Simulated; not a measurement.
**H₉InO₃Si₃: single points with varied inputs**

Aim: run H₉InO₃Si₃ under a spread of inputs, and see what each costs and gives.

The runs use an electronic-structure code, Gaussian basis; the settings change from run to run.

**1. The geometry**

The structure was relaxed beforehand with PBE0-D4 in a triple-zeta def2 set. In takes a core potential in def2 sets; no spin-orbit term is included.

SMILES `[SiH3][O][In]([O][SiH3])[O][SiH3]`, 16 atoms, charge 0, spin multiplicity 1.

Atoms are counted from 1 here; the program's logs count them from 0.

Bond lengths: Si1–O2 1.636 Å, Si1–H8 1.485 Å, Si1–H9 1.492 Å, Si1–H10 1.488 Å, O2–In3 1.953 Å, In3–O4 1.947 Å, In3–O6 1.961 Å, O4–Si5 1.637 Å, Si5–H11 1.490 Å, Si5–H12 1.490 Å, Si5–H13 1.485 Å, O6–Si7 1.635 Å, Si7–H14 1.486 Å, Si7–H15 1.489 Å, Si7–H16 1.492 Å. Angles: O2–Si1–H8 108.7°, O2–Si1–H9 111.0°, O2–Si1–H10 110.9°, H8–Si1–H9 109.0°, H8–Si1–H10 109.2°, H9–Si1–H10 108.1°, Si1–O2–In3 134.9°, O2–In3–O4 119.9°, O2–In3–O6 120.9°, O4–In3–O6 119.2°, In3–O4–Si5 135.1°, O4–Si5–H11 111.1°, O4–Si5–H12 111.1°, O4–Si5–H13 108.1°, H11–Si5–H12 108.1°, H11–Si5–H13 109.1°, H12–Si5–H13 109.1°, In3–O6–Si7 135.6° and more.

Coordinates:

```mol
H9InO3Si3
  3D, bonds by distance, orders not assigned

 16 15  0  0  0  0  0  0  0  0999 V2000
    0.8546   -3.0248   -0.3388 Si  0  0
    0.4115   -1.6896   -1.1748 O   0  0
   -0.0474    0.1474   -0.6950 In  0  0
   -0.4001    1.4558   -2.0932 O   0  0
   -0.8080    3.0414   -2.1205 Si  0  0
   -0.1596    0.6992    1.1836 O   0  0
   -0.0352   -0.0511    2.6314 Si  0  0
    1.6388   -3.9098   -1.2380 H   0  0
    1.6946   -2.6639    0.8399 H   0  0
   -0.3401   -3.7630    0.1544 H   0  0
   -2.1049    3.2745   -1.4260 H   0  0
    0.2306    3.8751   -1.4535 H   0  0
   -0.9328    3.4619   -3.5394 H   0  0
   -0.8003    0.7256    3.6408 H   0  0
    1.3868   -0.1434    3.0621 H   0  0
   -0.5885   -1.4352    2.5671 H   0  0
  1  2  8  0
  2  3  8  0
  3  4  8  0
  4  5  8  0
  3  6  8  0
  6  7  8  0
  1  8  8  0
  1  9  8  0
  1 10  8  0
  5 11  8  0
  5 12  8  0
  5 13  8  0
  7 14  8  0
  7 15  8  0
  7 16  8  0
M  END
```

**2. B3LYP/x2c-TZVPPall**

This run has charge +1, multiplicity 2.

in.yaml

```yaml
crystal:
  periodic: [false, false, false]
  atoms:
    - {symbol: Si, position_ang: [0.854612, -3.024848, -0.338850]}
    - {symbol: O, position_ang: [0.411459, -1.689632, -1.174800]}
    - {symbol: In, position_ang: [-0.047411, 0.147353, -0.694994]}
    - {symbol: O, position_ang: [-0.400066, 1.455757, -2.093187]}
    - {symbol: Si, position_ang: [-0.807994, 3.041364, -2.120533]}
    - {symbol: O, position_ang: [-0.159616, 0.699216, 1.183597]}
    - {symbol: Si, position_ang: [-0.035175, -0.051090, 2.631380]}
    - {symbol: H, position_ang: [1.638787, -3.909807, -1.238017]}
    - {symbol: H, position_ang: [1.694574, -2.663861, 0.839898]}
    - {symbol: H, position_ang: [-0.340053, -3.762955, 0.154358]}
    - {symbol: H, position_ang: [-2.104918, 3.274457, -1.425966]}
    - {symbol: H, position_ang: [0.230619, 3.875084, -1.453521]}
    - {symbol: H, position_ang: [-0.932778, 3.461914, -3.539382]}
    - {symbol: H, position_ang: [-0.800335, 0.725630, 3.640782]}
    - {symbol: H, position_ang: [1.386806, -0.143385, 3.062104]}
    - {symbol: H, position_ang: [-0.588510, -1.435188, 2.567122]}
basis:
  gaussian: {orbitals: x2c-TZVPPall}
total_charge: 1
magnetization: {spin_polarized: true, initial_magnetization: 1}
hamiltonian: {xc: {name: B3LYP}}
output: {forces: true}
```

Command:

```sh
$ dft run in.yaml --threads 2 --pin off --events-out ev --progress --plain --max-ram 32768MiB --backend cuda --devices 0, --max-vram 18GiB
```

The program printed:

```text
Functional definition: B3LYP
  name "B3LYP"
  cite "Stephens, Devlin, Chabalowski & Frisch, J. Phys. Chem. 98, 11623 (1994) doi:10.1021/j100096a001"
  cite "Becke, Phys. Rev. A 38, 3098 (1988) doi:10.1103/PhysRevA.38.3098"
  cite "Lee, Yang & Parr, Phys. Rev. B 37, 785 (1988) doi:10.1103/PhysRevB.37.785"
  cite "Vosko, Wilk & Nusair, Can. J. Phys. 58, 1200 (1980) doi:10.1139/p80-159"
  parameter a0 = 0.2
  parameter ax = 0.72
  parameter ac = 0.81
  exchange = (1 - a0 - ax)*slater_x + ax*b88_x + a0*exact_x
  correlation = (1 - ac)*vwn_rpa_c + ac*lyp_c
2545 factors; their error is unknown
mean field evaluation 1: about -189976.5789 eV, gradient 9.5e1 eV
mean field evaluation 2: about -189683.6190 eV, gradient 2.2e2 eV
mean field evaluation 4: about -190000.0547 eV, gradient 4.2e1 eV
mean field evaluation 8: about -190007.2015 eV, gradient 4.3e0 eV
mean field evaluation 16: about -190007.4140 eV, gradient 2.1e-1 eV
mean field evaluation 32: about -190007.8153 eV, gradient 1.1e-5 eV
mean field evaluation 64: about -190007.7211 eV, gradient 9.2e-1 eV
mean field evaluation 96: about -190007.7972 eV, gradient 2.2e-1 eV
mean field -190007.81528037 eV, -6982.6584196305 hartree, gradient 1.5e-7 eV, S^2 0.758245; 10 other end points of the search recorded, 0 dependent functions left out
the calculation of the forces begins
reference -190007.81570189 eV, -6982.6584351213 hartree; 62, 61 occupied and 343, 344 virtual orbitals, 2545 factors
Total energy: -190007.81570189 eV, -6982.6584351213 hartree
Relativity: scalar
Atom 0 at     0.854612    -3.024848    -0.338850 Å, force    -0.147835    -0.618384     0.655260 eV/Å
Atom 1 at     0.411459    -1.689632    -1.174800 Å, force     0.060265    -0.083998     0.019853 eV/Å
Atom 2 at    -0.047411     0.147353    -0.694994 Å, force    -0.077881     0.086918    -0.650317 eV/Å
Atom 3 at    -0.400066     1.455757    -2.093187 Å, force     0.267680     0.012629     0.110406 eV/Å
Atom 4 at    -0.807994     3.041364    -2.120533 Å, force    -0.965641     0.571783    -0.042651 eV/Å
Atom 5 at    -0.159616     0.699216     1.183597 Å, force    -0.209082     0.219401     0.160468 eV/Å
Atom 6 at    -0.035175    -0.051090     2.631380 Å, force     0.847039    -0.457784     0.674605 eV/Å
Atom 7 at     1.638787    -3.909807    -1.238017 Å, force     0.094730    -0.000072    -0.165212 eV/Å
Atom 8 at     1.694574    -2.663861     0.839898 Å, force     0.064500     0.102652    -0.170276 eV/Å
Atom 9 at    -0.340053    -3.762955     0.154358 Å, force     0.045483     0.078459    -0.188530 eV/Å
Atom 10 at    -2.104918     3.274457    -1.425966 Å, force     0.227146    -0.111336    -0.070535 eV/Å
Atom 11 at     0.230619     3.875084    -1.453521 Å, force     0.250791    -0.062991    -0.033043 eV/Å
Atom 12 at    -0.932778     3.461914    -3.539382 Å, force     0.171875    -0.014567    -0.060773 eV/Å
Atom 13 at    -0.800335     0.725630     3.640782 Å, force    -0.225131     0.122777    -0.041234 eV/Å
Atom 14 at     1.386806    -0.143385     3.062104 Å, force    -0.216722     0.097538    -0.104475 eV/Å
Atom 15 at    -0.588510    -1.435188     2.567122 Å, force    -0.187217     0.056974    -0.093548 eV/Å
Dipole moment:     0.056463    -0.102388     0.315988 e Å
```

Wall time 55 s (1 × H100 (card shared with other runs) with 2 threads of AMD EPYC 7R13, shared host); peak host memory 1.3 GiB.

Largest force 1.176 eV/Å, ⟨S²⟩ 0.758.

**3. wB97/STO-3G**

Options: the search for lower states set to light.

in.yaml: that of step 2 with these lines changed.

```diff
@@ -20,6 +20,4 @@
 basis:
-  gaussian: {orbitals: x2c-TZVPPall}
-total_charge: 1
-magnetization: {spin_polarized: true, initial_magnetization: 1}
-hamiltonian: {xc: {name: B3LYP}}
-output: {forces: true}
+  gaussian: {orbitals: STO-3G}
+hamiltonian: {xc: {name: wB97}}
+scf: {lower_state_search: light}
```

Command:

```sh
$ dft run in.yaml --threads 2 --pin off --events-out ev --progress --plain --max-ram 32768MiB --backend cpu
```

The program printed:

```text
Functional definition: wB97
  name "wB97"
  cite "Chai & Head-Gordon, J. Chem. Phys. 128, 084106 (2008) doi:10.1063/1.2834918"
  cite "Becke, J. Chem. Phys. 107, 8554 (1997) doi:10.1063/1.475007"
  parameter omega = 0.4/bohr
  parameter cx1 = 1.13116
  parameter cx2 = -2.74915
  parameter cx3 = 12.0900
  parameter cx4 = -5.71642
  parameter css1 = -2.55352
  parameter css2 = 11.8926
  parameter css3 = -26.9452
  parameter css4 = 17.0927
  parameter cos1 = 3.99051
  parameter cos2 = -17.0066
  parameter cos3 = 1.07292
  parameter cos4 = 8.88211
  # The coefficients of nought are those of the uniform gas.
  exchange = spin_sum(e_x_unif_sr(omega)*poly(b97_u_x, 1, cx1, cx2, cx3, cx4)) + exact_x_lr(omega)
  correlation = spin_sum(e_c_pw_same_spin*poly(b97_u_same, 1, css1, css2, css3, css4))
      + integral(e_c_pw_opposite_spin*poly(b97_u_opposite, 1, cos1, cos2, cos3, cos4))
1007 factors; integrals over basis functions are off by at most 4.6e-5 eV
342 factors; integrals over basis functions are off by at most 1.9e-6 eV
mean field evaluation 1: about -184258.1739 eV, gradient 4.0e1 eV
mean field evaluation 2: about -184261.5990 eV, gradient 3.1e1 eV
mean field evaluation 4: about -184264.3938 eV, gradient 1.0e0 eV
mean field evaluation 8: about -184264.2293 eV, gradient 5.9e-2 eV
mean field -184264.22930189 eV, -6771.5855280639 hartree, gradient 8.0e-5 eV, S^2 0.000000; 0 other end points of the search recorded, 0 dependent functions left out
reference -184264.22929151 eV, -6771.5855276825 hartree; 62, 62 occupied and 16, 16 virtual orbitals, 1007 factors
Total energy: -184264.22929151 eV, -6771.5855276825 hartree
```

Wall time 4.8 s (2 threads of AMD EPYC 7R13, shared host).

**4. wB97M-V/def2-mTZVP**

This run has atoms shaken by 0.03 Å, finite nuclei.

in.yaml

```yaml
crystal:
  periodic: [false, false, false]
  atoms:
    - {symbol: Si, position_ang: [0.827575, -2.997372, -0.353480]}
    - {symbol: O, position_ang: [0.420231, -1.696688, -1.141544]}
    - {symbol: In, position_ang: [-0.054885, 0.112421, -0.711089]}
    - {symbol: O, position_ang: [-0.413616, 1.420531, -2.118406]}
    - {symbol: Si, position_ang: [-0.830623, 3.013078, -2.152071]}
    - {symbol: O, position_ang: [-0.145694, 0.688613, 1.202447]}
    - {symbol: Si, position_ang: [-0.047252, -0.019813, 2.614433]}
    - {symbol: H, position_ang: [1.620694, -3.933231, -1.201617]}
    - {symbol: H, position_ang: [1.696944, -2.635944, 0.809956]}
    - {symbol: H, position_ang: [-0.351269, -3.803511, 0.128960]}
    - {symbol: H, position_ang: [-2.109382, 3.280392, -1.386036]}
    - {symbol: H, position_ang: [0.227656, 3.892651, -1.430382]}
    - {symbol: H, position_ang: [-0.933713, 3.404825, -3.589399]}
    - {symbol: H, position_ang: [-0.809526, 0.720022, 3.611043]}
    - {symbol: H, position_ang: [1.316026, -0.106176, 3.067205]}
    - {symbol: H, position_ang: [-0.551081, -1.423443, 2.604827]}
basis:
  gaussian: {orbitals: def2-mTZVP, nuclear_model: gaussian}
hamiltonian: {xc: {name: wB97M-V}}
output: {forces: true}
```

The command is unchanged.

The program printed:

```text
Functional definition: wB97M-V
  name "wB97M-V"
  cite "Mardirossian & Head-Gordon, J. Chem. Phys. 144, 214110 (2016) doi:10.1063/1.4952647"
  cite "Becke, J. Chem. Phys. 107, 8554 (1997) doi:10.1063/1.475007"
  cite "Vydrov & Van Voorhis, J. Chem. Phys. 133, 244103 (2010) doi:10.1063/1.3521275"
  # Of w^i u^j: cxij and so on, Table III.
  parameter omega = 0.3/bohr
  parameter cx = 0.15
  parameter cx01 = 1.007
  parameter cx10 = 0.259
  parameter css00 = 0.443
  parameter css04 = -1.437
  parameter css10 = -4.535
  parameter css20 = -3.390
  parameter css43 = 4.278
  parameter cos00 = 1.000
  parameter cos10 = 1.358
  parameter cos20 = 2.924
  parameter cos21 = -8.812
  parameter cos60 = -1.390
  parameter cos61 = 9.142
  parameter b = 6.0
  parameter c = 0.01
  gx(w, u) = 1 - cx + cx01*u + cx10*w
  gss(w, u) = css00 + css04*u^4 + css10*w + css20*w^2 + css43*w^4*u^3
  gos(w, u) = cos00 + cos10*w + (cos20 + cos21*u)*w^2 + (cos60 + cos61*u)*w^6
  exchange = spin_sum(e_x_unif_sr(omega)*gx(b97_w, b97_u_x)) + cx*exact_x_sr(omega) + exact_x_lr(omega)
  correlation = spin_sum(e_c_pw_mod_same_spin*gss(b97_w, b97_u_same))
      + integral(e_c_pw_mod_opposite_spin*gos(b97_w_opposite, b97_u_opposite)) + vv10(b, c)
1941 factors; integrals over basis functions are off by at most 7.4e-4 eV
643 factors; integrals over basis functions are off by at most 8.2e-6 eV
mean field evaluation 1: about -35082.5546 eV, gradient 8.8e1 eV
mean field evaluation 2: about -35073.4643 eV, gradient 1.2e2 eV
mean field evaluation 4: about -35095.0896 eV, gradient 2.6e0 eV
mean field evaluation 8: about -35095.1853 eV, gradient 1.1e-1 eV
mean field evaluation 16: about -35095.1854 eV, gradient 1.2e-4 eV
mean field -35095.18537995 eV, -1289.7242743419 hartree, gradient 1.1e-5 eV, S^2 0.000000; 0 other end points of the search recorded, 0 dependent functions left out
the calculation of the forces begins
reference -35095.18546917 eV, -1289.7242776207 hartree; 48, 48 occupied and 153, 153 virtual orbitals, 1941 factors
Total energy: -35095.18546917 eV, -1289.7242776207 hartree
Atom 0 at     0.827575    -2.997372    -0.353480 Å, force     0.871065    -2.800795     1.540508 eV/Å
Atom 1 at     0.420231    -1.696688    -1.141544 Å, force    -0.566041     1.192372    -1.588738 eV/Å
Atom 2 at    -0.054885     0.112421    -0.711089 Å, force    -0.245228     1.169035     0.713964 eV/Å
Atom 3 at    -0.413616     1.420531    -2.118406 Å, force    -0.044012    -0.000097    -0.021572 eV/Å
Atom 4 at    -0.830623     3.013078    -2.152071 Å, force     0.360484     0.882874     0.672346 eV/Å
Atom 5 at    -0.145694     0.688613     1.202447 Å, force    -0.205845     0.822212    -2.584108 eV/Å
Atom 6 at    -0.047252    -0.019813     2.614433 Å, force    -0.280171    -1.299202     1.701946 eV/Å
Atom 7 at     1.620694    -3.933231    -1.201617 Å, force    -0.105724     0.241164    -0.011622 eV/Å
Atom 8 at     1.696944    -2.635944     0.809956 Å, force    -0.202354    -0.070027    -0.062265 eV/Å
Atom 9 at    -0.351269    -3.803511     0.128960 Å, force     0.259770     0.389913    -0.076954 eV/Å
Atom 10 at    -2.109382     3.280392    -1.386036 Å, force     0.379630    -0.176781    -0.448632 eV/Å
Atom 11 at     0.227656     3.892651    -1.430382 Å, force    -0.664156    -0.649374    -0.622946 eV/Å
Atom 12 at    -0.933713     3.404825    -3.589399 Å, force    -0.054438    -0.022410     0.374991 eV/Å
Atom 13 at    -0.809526     0.720022     3.611043 Å, force    -0.283423     0.258782     0.260752 eV/Å
Atom 14 at     1.316026    -0.106176     3.067205 Å, force     0.858492    -0.001847     0.265582 eV/Å
Atom 15 at    -0.551081    -1.423443     2.604827 Å, force    -0.078050     0.064182    -0.113252 eV/Å
Dipole moment:    -0.068251     0.076348    -0.173878 e Å
```

Run time: 29 s. Hardware: 2 threads of AMD EPYC 7R13, shared host; peak memory 1.1 GiB.

Largest force 3.313 eV/Å, dipole 0.97 D.

**5. B2PLYP/def2-TZVPP**

This run has multiplicity 3.

in.yaml

```yaml
crystal:
  periodic: [false, false, false]
  atoms:
    - {symbol: Si, position_ang: [0.854612, -3.024848, -0.338850]}
    - {symbol: O, position_ang: [0.411459, -1.689632, -1.174800]}
    - {symbol: In, position_ang: [-0.047411, 0.147353, -0.694994]}
    - {symbol: O, position_ang: [-0.400066, 1.455757, -2.093187]}
    - {symbol: Si, position_ang: [-0.807994, 3.041364, -2.120533]}
    - {symbol: O, position_ang: [-0.159616, 0.699216, 1.183597]}
    - {symbol: Si, position_ang: [-0.035175, -0.051090, 2.631380]}
    - {symbol: H, position_ang: [1.638787, -3.909807, -1.238017]}
    - {symbol: H, position_ang: [1.694574, -2.663861, 0.839898]}
    - {symbol: H, position_ang: [-0.340053, -3.762955, 0.154358]}
    - {symbol: H, position_ang: [-2.104918, 3.274457, -1.425966]}
    - {symbol: H, position_ang: [0.230619, 3.875084, -1.453521]}
    - {symbol: H, position_ang: [-0.932778, 3.461914, -3.539382]}
    - {symbol: H, position_ang: [-0.800335, 0.725630, 3.640782]}
    - {symbol: H, position_ang: [1.386806, -0.143385, 3.062104]}
    - {symbol: H, position_ang: [-0.588510, -1.435188, 2.567122]}
basis:
  gaussian: {orbitals: def2-TZVPP}
magnetization: {spin_polarized: true, initial_magnetization: 2}
hamiltonian: {xc: {name: B2PLYP}}
```

Command:

```sh
$ dft run in.yaml --threads 2 --pin off --events-out ev --progress --plain --max-ram 32768MiB --backend cuda --devices 0, --max-vram 18GiB
```

The program printed:

```text
Functional definition: B2PLYP
  name "B2PLYP"
  cite "Grimme, J. Chem. Phys. 124, 034108 (2006) doi:10.1063/1.2148954"
  cite "Becke, Phys. Rev. A 38, 3098 (1988) doi:10.1103/PhysRevA.38.3098"
  cite "Lee, Yang & Parr, Phys. Rev. B 37, 785 (1988) doi:10.1103/PhysRevB.37.785"
  parameter a = 0.53
  parameter c = 0.27
  exchange = (1 - a)*b88_x + a*exact_x
  correlation = (1 - c)*lyp_c + c*(mp2_os + mp2_ss)
2489 factors; integrals over basis functions are off by at most 1.1e-3 eV
mean field evaluation 1: about -35049.6405 eV, gradient 6.5e1 eV
mean field evaluation 2: about -35049.8416 eV, gradient 6.5e1 eV
mean field evaluation 4: about -35062.6504 eV, gradient 2.3e1 eV
mean field evaluation 8: about -35065.0849 eV, gradient 2.0e0 eV
mean field evaluation 16: about -35065.4374 eV, gradient 3.1e-1 eV
mean field evaluation 32: about -35065.4257 eV, gradient 2.4e-1 eV
mean field evaluation 64: about -35065.4434 eV, gradient 1.1e-1 eV
mean field evaluation 96: about -35065.4492 eV, gradient 1.1e-1 eV
mean field evaluation 128: about -35062.4643 eV, gradient 6.8e0 eV
mean field -35065.45074823 eV, -1288.6315467814 hartree, gradient 1.6e-6 eV, S^2 2.022712; 8 other end points of the search recorded, 0 dependent functions left out
22 core orbitals not correlated: weight in the atoms' cores, before any rotation towards them, 1.000 or more for the frozen orbitals, at most 0.000 for the correlated occupied ones
reference -35065.45100134 eV, -1288.6315560830 hartree; 27, 25 occupied and 346, 348 virtual orbitals, 2489 factors
second order -45.89480642 eV of doubles, -0.00000000 eV of singles
Total energy: -35077.84259908 eV, -1289.0869389003 hartree
```

Run time: 60 s. Hardware: 1 × H100 (card shared with other runs) with 2 threads of AMD EPYC 7R13, shared host; peak host memory 1.9 GiB.

⟨S²⟩ 2.023.

**6. HF/def2-TZVPP**

Set apart from the defaults: atoms shaken by 0.03 Å, high accuracy, the search for lower states set to full.

in.yaml

```yaml
crystal:
  periodic: [false, false, false]
  atoms:
    - {symbol: Si, position_ang: [0.892020, -3.025388, -0.314290]}
    - {symbol: O, position_ang: [0.377500, -1.713626, -1.180503]}
    - {symbol: In, position_ang: [-0.089326, 0.157931, -0.695825]}
    - {symbol: O, position_ang: [-0.372933, 1.504548, -2.160263]}
    - {symbol: Si, position_ang: [-0.834667, 3.046495, -2.120384]}
    - {symbol: O, position_ang: [-0.167875, 0.730215, 1.183946]}
    - {symbol: Si, position_ang: [-0.048476, -0.103111, 2.624094]}
    - {symbol: H, position_ang: [1.599338, -3.873011, -1.231760]}
    - {symbol: H, position_ang: [1.744878, -2.686914, 0.790993]}
    - {symbol: H, position_ang: [-0.326202, -3.694110, 0.138794]}
    - {symbol: H, position_ang: [-2.129315, 3.317670, -1.504588]}
    - {symbol: H, position_ang: [0.200091, 3.876410, -1.464323]}
    - {symbol: H, position_ang: [-0.928509, 3.414712, -3.584336]}
    - {symbol: H, position_ang: [-0.742040, 0.737056, 3.571394]}
    - {symbol: H, position_ang: [1.396097, -0.185711, 3.142731]}
    - {symbol: H, position_ang: [-0.580078, -1.430898, 2.564957]}
basis:
  gaussian: {orbitals: def2-TZVPP}
hamiltonian: {xc: {name: HF}}
accuracy: high
scf: {lower_state_search: full}
output: {forces: true}
```

The command is unchanged.

The program printed:

```text
Functional definition: HF
  name "HF"
  cite "Fock, Z. Phys. 61, 126 (1930) doi:10.1007/BF01340294"
  parent pbe
  exchange = exact_x
  correlation = 0
7210 factors; integrals over basis functions are off by at most 1.6e-7 eV
mean field evaluation 1: about -34988.4323 eV, gradient 6.8e1 eV
mean field evaluation 2: about -34988.7326 eV, gradient 6.8e1 eV
mean field evaluation 4: about -34997.6163 eV, gradient 4.7e0 eV
mean field evaluation 8: about -34997.7286 eV, gradient 3.0e-1 eV
mean field evaluation 16: about -34997.7289 eV, gradient 1.1e-8 eV
mean field -34997.72888210 eV, -1286.1428141045 hartree, gradient 5.1e-8 eV, S^2 0.000000; 0 other end points of the search recorded, 0 dependent functions left out
the calculation of the forces begins
reference -34997.72888210 eV, -1286.1428141045 hartree; 48, 48 occupied and 347, 347 virtual orbitals, 7210 factors
Total energy: -34997.72888210 eV, -1286.1428141045 hartree
Atom 0 at     0.892020    -3.025388    -0.314290 Å, force    -1.416265     1.077918    -1.589810 eV/Å
Atom 1 at     0.377500    -1.713626    -1.180503 Å, force     0.338592     0.343878     1.192510 eV/Å
Atom 2 at    -0.089326     0.157931    -0.695825 Å, force     0.169335     0.092208    -1.108385 eV/Å
Atom 3 at    -0.372933     1.504548    -2.160263 Å, force    -0.073561    -1.113432     1.664986 eV/Å
Atom 4 at    -0.834667     3.046495    -2.120384 Å, force     0.615125     0.278949    -1.725282 eV/Å
Atom 5 at    -0.167875     0.730215     1.183946 Å, force     0.250406    -1.482840     0.742957 eV/Å
Atom 6 at    -0.048476    -0.103111     2.624094 Å, force     1.441944     2.126625    -0.768618 eV/Å
Atom 7 at     1.599338    -3.873011    -1.231760 Å, force     0.501754    -0.584519    -0.357832 eV/Å
Atom 8 at     1.744878    -2.686914     0.790993 Å, force     0.443669     0.287927     0.689490 eV/Å
Atom 9 at    -0.326202    -3.694110     0.138794 Å, force    -0.082200    -0.319709     0.381966 eV/Å
Atom 10 at    -2.129315     3.317670    -1.504588 Å, force    -0.297167    -0.122104     0.328316 eV/Å
Atom 11 at     0.200091     3.876410    -1.464323 Å, force    -0.114120     0.050288     0.087484 eV/Å
Atom 12 at    -0.928509     3.414712    -3.584336 Å, force    -0.048029     0.194393     0.662185 eV/Å
Atom 13 at    -0.742040     0.737056     3.571394 Å, force    -0.476356     0.063475     0.550142 eV/Å
Atom 14 at     1.396097    -0.185711     3.142731 Å, force    -0.844668    -0.075273    -0.573080 eV/Å
Atom 15 at    -0.580078    -1.430898     2.564957 Å, force    -0.408458    -0.817785    -0.177029 eV/Å
Dipole moment:    -0.039488    -0.196133     0.257744 e Å
```

Wall time 15 s (1 × H100 (card shared with other runs) with 2 threads of AMD EPYC 7R13, shared host); peak host memory 1.7 GiB.

Largest force 2.682 eV/Å, dipole 1.57 D.

[end of part 1 of 2]
